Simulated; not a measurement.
Write the native input for the program that does the following.

* Task: relaxation of cell and atoms
* Functional: r2SCAN
* Potentials or basis: built-in PAW
* Cutoff: 500 eV (not typed: the program's choice for these potentials)
* k mesh: 8 × 8 × 4
* Occupations: fermi-dirac, width 0.05 eV
* Spin: no spin polarisation

The system is HfTeS.

```xyz
3
Lattice="3.8154 0.0000 0.0000 -1.9077 3.3042 0.0000 0.0000 0.0000 6.6061" Properties=species:S:1:pos:R:3 pbc="T T T"
Hf    0.0000    2.2028    0.1973
Te    0.0000    0.0000    4.9376
S     1.9077    1.1014    1.4713
```

The cell comes from a database or a generator and needn't be the stable form of this composition.

These files were run (other wordings do the same):

input.yaml

```yaml
crystal:
  lattice:
    - [3.8153823525, 0.0, 0.0]
    - [-1.9076911762, 3.3042180424, 0.0]
    - [0.0, 0.0, 6.6061161862]
  atoms:
    - { symbol: Hf, position: [0.3333333333, 0.6666666667, 0.02986153] }
    - { symbol: Te, position: [0.0, 0.0, 0.74742521] }
    - { symbol: S, position: [0.6666666667, 0.3333333333, 0.22271426] }
hamiltonian:
  xc: r2scan
  pseudopotentials: { kind: paw }
kpoints:
  mp_grid: { grid: [8, 8, 4] }
scf:
  occupations: { method: fermi_dirac, width: 0.05 }
output:
  forces: true
  stress: true
  eigenvalues: true
relax:
  f_tol: 0.01
  max_steps: 40
  cell: { stress_tol: 0.05 }
```

Potentials or basis: built-in PAW.

Launch:

```console
$ dft run input.yaml --threads 2 --pin off --max-ram 5632MiB --backend cpu --events-out ev --progress --plain --runs-dir out
```

Results of the run:

* Relaxed volume: 27.98 Å³/atom
* Relaxed cell: a = 3.822 Å, b = 3.822 Å, c = 6.635 Å, α = 90.00°, β = 90.00°, γ = 120.00°
* Space group after relaxing (to 0.05 Å): P3m1 (No. 156)
* Energy gained by relaxing: 0.3 meV/atom
* Ionic steps: 5
* Pressure after relaxing: 0.0 GPa
* Band gap on the k mesh: 0.17 eV, indirect (least direct gap 0.86 eV)

Caveat: the plane-wave basis is chosen anew once the cell has moved, so the energies of steps on either side of that aren't comparable; spin-orbit coupling is left out, which moves the levels of the heavy elements; the PAW data sets come from PBE, with cores solved anew for the run's functional, which leaves a small shift of forces and pressure.

Wall time 62 s on 2 threads of Arm Neoverse V1 (shared host), peak memory 0.57 GiB.
